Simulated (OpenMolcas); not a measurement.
# Pa⁴⁺ among point charges: CASSCF and CASPT2 levels and susceptibility

Aim: the splitting of the states of Pa⁴⁺ in the field of 8 point charges, its lowest levels with spin-orbit coupling and its magnetic susceptibility.

Method: state-averaged CASSCF and CASPT2, spin-orbit coupling by RASSI with atomic mean-field integrals. Code: OpenMolcas 26.06.

## (1) The system

| Quantity | Value |
| --- | --- |
| Species | Pa⁴⁺ (protactinium, Z = 91, 87 electrons) |
| Basis | ANO-RCC-VTZP [9s8p6d4f2g1h], 120 functions |
| Scalar Hamiltonian | DKH2, point nucleus |
| Inactive shells | 1s 2s 2p 3s 3p 3d 4s 4p 4d 4f 5s 5p 5d 6s 6p |
| Active space | 1 electron in 7 orbitals (5f) |
| Some configurations of this space | 5f |
| Orbitals | optimised for the highest spin of each parity, averaged over all roots |

Outer shells as boxes (Hund's rule):

5f
```
5f [↑ ][  ][  ][  ][  ][  ][  ]
```

The ion sits among 8 point charges of -1 e arranged as a hexagonal bipyramid (D6h), 2.97 Å from the ion, with the axial distance 2.792 Å.

Each step is its own input file, run in one work folder so that later steps find the files of earlier ones. Labels, J, g values, rates, χT and fits are worked out afterwards by a script from the matrices that RASSI stores. The input lists half of the charges; inversion (Group=XYZ) makes the rest.

## (2) Basis and integrals

Input file a.inp:

```
&GATEWAY
Coord
1

Pa 0.0 0.0 0.0
Basis=ANO-RCC-VTZP
Group=XYZ
NoMove
AngMom=0.0 0.0 0.0
AMFI
XField
4 Angstrom 0
2.970000 0.000000 0.000000 -1.000000
1.485000 2.572095 0.000000 -1.000000
1.485000 -2.572095 0.000000 -1.000000
0.000000 0.000000 2.791800 -1.000000
&SEWARD
```

Started as:

```bash
OMP_NUM_THREADS=1 MOLCAS_MEM=2252 MOLCAS_PROJECT=a pymolcas a.inp > a.log
```

The program printed:

```text
Basis set label: PA.ANO-RCC...9S8P6D4F2G1H.

      Electronic valence basis set:
      ------------------
      Associated Effective Charge  91.000000 au
      Associated Actual Charge     91.000000 au
      Nuclear Model: Point charge

      Shell  nPrim  nBasis  Cartesian Spherical Contaminant
         s      27       9        X
         p      24       8        X
         d      18       6                 X
         f      14       4                 X
         g       6       2                 X
         h       3       1                 X
                  Relativistic Douglas-Kroll-Hess integrals:
                    - DKH order of Hamiltonian: 2
                    - DKH order of Properties : 0
                  Atomic mean-field integrals
```

## (3) CASSCF: doublets of odd parity, 7 roots

Input file a.inp:

```
&RASSCF
FileOrb=start.orb
Symmetry=2
Spin=2
nActEl=1 0 0
Inactive=21 22
Ras2=0 7
CIRoot=7 7 1
SDav=7
CIMx=300
Iter=120 100
PrWF=0.3
OrbListing=Nothing
MaxOrb=0
>>> COPY $Project.JobIph JOB001
```

Started as:

```bash
OMP_NUM_THREADS=1 MOLCAS_MEM=2252 MOLCAS_PROJECT=a pymolcas a.inp > a.log
```

start.orb holds the contracted functions of the basis, ordered by shell, or the orbitals of the step before.

The program printed, cut to the lines that bear on the results:

```text
[...]
      Number of active orbitals                  7
[...]
      Spin quantum number                      0.5
[...]
      Active orbitals                            0   7
[...]
      Number of CSFs                             7
      Number of root(s) required                 7
[...]
      Convergence after  9 iterations
[...]
      Natural orbitals and occupation numbers for root  1
      sym 2:   0.000000   0.000000  -0.000000  -0.000000  -0.000000   1.000000   0.000000
      Natural orbitals and occupation numbers for root  2
      sym 2:  -0.000000   1.000000   0.000000   0.000000   0.000000   0.000000   0.000000
      Natural orbitals and occupation numbers for root  3
      sym 2:  -0.000000   0.000000   0.000000  -0.000000   1.000000   0.000000  -0.000000
::    RASSCF root number  1 Total energy: -27181.22158384
::    RASSCF root number  2 Total energy: -27181.22158384
::    RASSCF root number  3 Total energy: -27181.22074306
::    RASSCF root number  4 Total energy: -27181.22074306
::    RASSCF root number  5 Total energy: -27181.21969279
::    RASSCF root number  6 Total energy: -27181.21789452
::    RASSCF root number  7 Total energy: -27181.21720526
```

## (4) RASSI: spin-orbit coupling between the states

Input file a.inp:

```
&RASSI
NrOfJobIphs=1 7
1 2 3 4 5 6 7
IphNames
JOB001
EJob
SpinOrbit
DIPRint=1.0
SOCoupling=1000.0
Subsets=2
Property=9
'ANGMOM' 1 'ANGMOM' 2 'ANGMOM' 3 'MLTPL  1' 1 'MLTPL  1' 2 'MLTPL  1' 3
'AMFI' 1 'AMFI' 2 'AMFI' 3
SOProperty=3
'ANGMOM' 1 'ANGMOM' 2 'ANGMOM' 3
```

The program printed, cut to the lines that bear on the results:

```text
SPIN-FREE ENERGIES:
  (Shifted by EMIN (a.u.) =     -27181.2215838443)
 SF State       Relative EMIN(au)   Rel lowest level(eV)    D:o, cm**(-1)      L_eff
     1             0.0000000000        0.0000000000              0.0000         3.0
     2             0.0000000008        0.0000000227              0.0002         3.0
     3             0.0008407856        0.0228789409            184.5311         3.0
     4             0.0008407862        0.0228789581            184.5312         3.0
     5             0.0018910573        0.0514582919            415.0391         3.0
     6             0.0036893284        0.1003917406            809.7140         3.0
     7             0.0043785833        0.1191473216            960.9880         3.0
     Dipole printing threshold changed to   1.00000000E+00
Eigenvalues of complex Hamiltonian:
   -----------------------------------
  (Shifted by EMIN (a.u.) =     -27181.2215838443)
 SO State       Relative EMIN(au)   Rel lowest level(eV)    D:o, cm**(-1)     J-value
     1            -0.0163239638        0.0000000000              0.0000         2.1
     2            -0.0163239638        0.0000000000              0.0000         2.1
     3            -0.0153257398        0.0271630584            219.0848         2.5
     4            -0.0153257398        0.0271630584            219.0848         2.5
     5            -0.0132800193        0.0828299486            668.0686         1.2
     6            -0.0132800193        0.0828299486            668.0686         1.2
     7             0.0130455687        0.7991856929           6445.8673         3.2
     8             0.0130455687        0.7991856929           6445.8673         3.2
     9             0.0130720042        0.7999050390           6451.6692         2.6
    10             0.0130720042        0.7999050390           6451.6692         2.6
    11             0.0139009944        0.8224630108           6633.6116         3.5
[...]
```

These steps: 3.6 s of run time, 1 thread, shared host.

States without spin-orbit coupling:

```csv
state,degeneracy,E (cm-1),free-ion L (%)
doublet,2,0,F (100)
doublet,2,185,F (100)
doublet,1,415,F (100)
doublet,1,810,F (100)
doublet,1,961,F (100)
```

With spin-orbit coupling:

| E (cm-1) | Degeneracy | 2S+1 | J | abs mJ (%) | g |
| --- | --- | --- | --- | --- | --- |
| 0.0 | 2 | 2 | 2.50 | 3/2 (100) | 0.00 0.00 2.55 |
| 219.1 | 2 | 2 | 2.50 | 1/2 (100) | 0.82 2.59 2.59 |
| 668.1 | 2 | 2 | 2.50 | 5/2 (100) | 0.02 0.02 4.36 |
| 6446 | 2 | 2 | 3.50 | 3/2 (100) | 0.00 0.00 3.45 |
| 6452 | 2 | 2 | 3.50 | 5/2 (100) | 0.27 0.27 5.61 |
| 6634 | 2 | 2 | 3.50 | 1/2 (100) | 1.18 4.59 4.59 |
| 7215 | 2 | 2 | 3.50 | 7/2 (100) | 0.28 0.28 7.98 |

Principal g values are given for doublets only; a zero marks a field direction without first-order Zeeman splitting.

Powder χT (cm³ K/mol): 0.21 at 2 K, 0.22 at 5 K, 0.23 at 10 K, 0.26 at 20 K, 0.34 at 50 K, 0.47 at 100 K, 0.57 at 150 K, 0.63 at 200 K, 0.67 at 250 K, 0.70 at 300 K.

Stevens parameters of the J = 5/2 multiplet, 668 cm⁻¹ wide (cm⁻¹): B20 = 2.933e+01, B40 = 1.317e+00.

Orbitals of the lowest block (energies include the constant potential of the surroundings):

| shell | space | energy (hartree) | mean occupation | ⟨r²⟩ (bohr²) |
| --- | --- | --- | --- | --- |
| 1s | inactive | -4149.4697 | 2.000 | 0.000241 |
| 2s | inactive | -780.0782 | 2.000 | 0.00396 |
| 2p | inactive | -656.7772 | 6.000 | 0.00350 |
| 3s | inactive | -199.3158 | 2.000 | 0.0258 |
| 3p | inactive | -164.3081 | 6.000 | 0.0273 |
| 3d | inactive | -130.7682 | 10.000 | 0.0230 |
| 4s | inactive | -52.0408 | 2.000 | 0.120 |
| 4p | inactive | -40.3440 | 6.000 | 0.138 |
| 4d | inactive | -27.5078 | 10.000 | 0.152 |
| 4f | inactive | -14.0515 | 14.000 | 0.153 |
| 5s | inactive | -11.9332 | 2.000 | 0.527 |
| 5p | inactive | -8.2118 | 6.000 | 0.658 |
| 5d | inactive | -3.8527 | 10.000 | 0.927 |
| 5f | RAS2 |  | 1.000 | 2.24 |
| 6s | inactive | -1.9029 | 2.000 | 2.53 |
| 6p | inactive | -0.8518 | 6.000 | 3.49 |

## (5) CASPT2: IPEA 0.25, imaginary shift 0.1 (closed shells correlated: 6s 6p)

Input file a.inp:

```
>>> COPY JOB001 $Project.JobIph
&CASPT2
Multistate=7 1 2 3 4 5 6 7
NoMult
Frozen=20 19
IPEA=0.25
Imaginary=0.1
MaxIter=60
WThr=0.0 0.3 0.05
PrWF=0.5
NoMix
```

The program printed:

```text
Orbital specifications:
      -----------------------

      Symmetry species                           1   2
                                                ag  au
      Frozen orbitals                           20  19
      Inactive orbitals                          1   3
      Active orbitals                            0   7
      Secondary orbitals                        36  34
      Deleted orbitals                           0   0
      Number of basis functions                 57  63
Type of calculation                        SS-CASPT2
      Fock operator                              state-specific
      IPEA shift                                 0.25
      Real shift                                 0.00
      Imaginary shift                            0.10
      The input orbitals will be transformed to quasi-canonical
Reference energy:      -27181.2215838443
      E2 (Non-variational):      -0.1958927227
      Shift correction:          -0.0001589722
      E2 (Variational):          -0.1960516950
      Total energy:          -27181.4176355392
      Residual norm:              0.0000001527
      Reference weight:           0.95068
      Contributions to the CASPT2 correlation energy
      Active & Virtual Only:          0.0000000000
      One Inactive Excited:          -0.0442252236
      Two Inactive Excited:          -0.1516674991
Reference energy:      -27181.2215838434
      E2 (Non-variational):      -0.1956487917
      Shift correction:          -0.0001571072
      E2 (Variational):          -0.1958058988
      Total energy:          -27181.4173897423
      Residual norm:              0.0000001406
      Reference weight:           0.95089
      Contributions to the CASPT2 correlation energy
      Active & Virtual Only:          0.0000000000
      One Inactive Excited:          -0.0439845937
      Two Inactive Excited:          -0.1516641980
::    CASPT2 Root  1     Total energy: -27181.41763554
::    CASPT2 Root  2     Total energy: -27181.41738974
::    CASPT2 Root  3     Total energy: -27181.41702074
::    CASPT2 Root  4     Total energy: -27181.41717853
::    CASPT2 Root  5     Total energy: -27181.41551465
::    CASPT2 Root  6     Total energy: -27181.41342237
::    CASPT2 Root  7     Total energy: -27181.41269292
```

This run: 4 s of run time, 1 thread, shared host.

SS-CASPT2: lowest energy less the reference's lowest, -0.1959 hartree; reference weights 0.950 to 0.951.

States without spin-orbit coupling:

```
  state  degeneracy  E (cm-1)  free-ion L (%)
doublet           2         0         F (100)
doublet           2        91         F (100)
doublet           1       439         F (100)
doublet           1       898         F (100)
doublet           1      1058         F (100)
```

With spin-orbit coupling:

```csv
E (cm-1),Degeneracy,2S+1,J,abs mJ (%),g
0,2,2,2.50,3/2 (100),0.00 0.00 2.56
200,2,2,2.50,1/2 (100),0.80 2.59 2.59
770,2,2,2.50,5/2 (100),0.02 0.02 4.37
6400,2,2,3.50,3/2 (100),0.00 0.00 3.44
6490,2,2,3.50,5/2 (100),0.26 0.26 5.60
6640,2,2,3.50,1/2 (100),1.20 4.59 4.59
7330,2,2,3.50,7/2 (100),0.28 0.28 7.98
```

Powder χT (cm³ K/mol): 0.21 at 2 K, 0.22 at 5 K, 0.23 at 10 K, 0.26 at 20 K, 0.35 at 50 K, 0.48 at 100 K, 0.57 at 150 K, 0.63 at 200 K, 0.67 at 250 K, 0.70 at 300 K.

## (6) The methods side by side

A. CASSCF
B. SS-CASPT2, IPEA 0.25, imaginary shift 0.1 (closed shells correlated: 6s 6p)

```csv
method,ground state,first state of that spin (cm-1),first gap with spin-orbit (cm-1),χT at 300 K
A,doublet,doublet 184.5,219.1,0.70
B,doublet,doublet 90.64,198.9,0.70
```

## (7) What came out

| quantity | value |
| --- | --- |
| method | SS-CASPT2, IPEA 0.25, imaginary shift 0.1 (closed shells correlated: 6s 6p) |
| spin-free ground state | doublet, 2-fold in its orbital part |
| first state of the same spin within the active space | doublet at 90.6 cm⁻¹ |
| lowest level | 2-fold, g = 0.00, 0.00, 2.56 |
| next level | 198.9 cm⁻¹ |
| χT at 300 K | 0.70 cm³ K/mol |
| effective moment at 300 K | 2.36 μB |

Cost by method:

| method | time of its own steps | time with the reference |
| --- | --- | --- |
| A. CASSCF | 3.6 s | 3.6 s |
| B. SS-CASPT2, IPEA 0.25, imaginary shift 0.1, +6s 6p | 4 s | 7.7 s |

Times are of one thread on a shared host.

**Reading.** The spin-free ground state (doublet) comes to 100 % from free-ion F terms and keeps the highest spin of the shell. CASPT2 does not keep the components of a term degenerate, and the means are used. Point charges carry no covalency, so the field is a model and not that of real ligands.

Of two timed runs behind this, the shorter took 3.6 s of wall time and the longer 4 s, on one thread (processor not recorded).
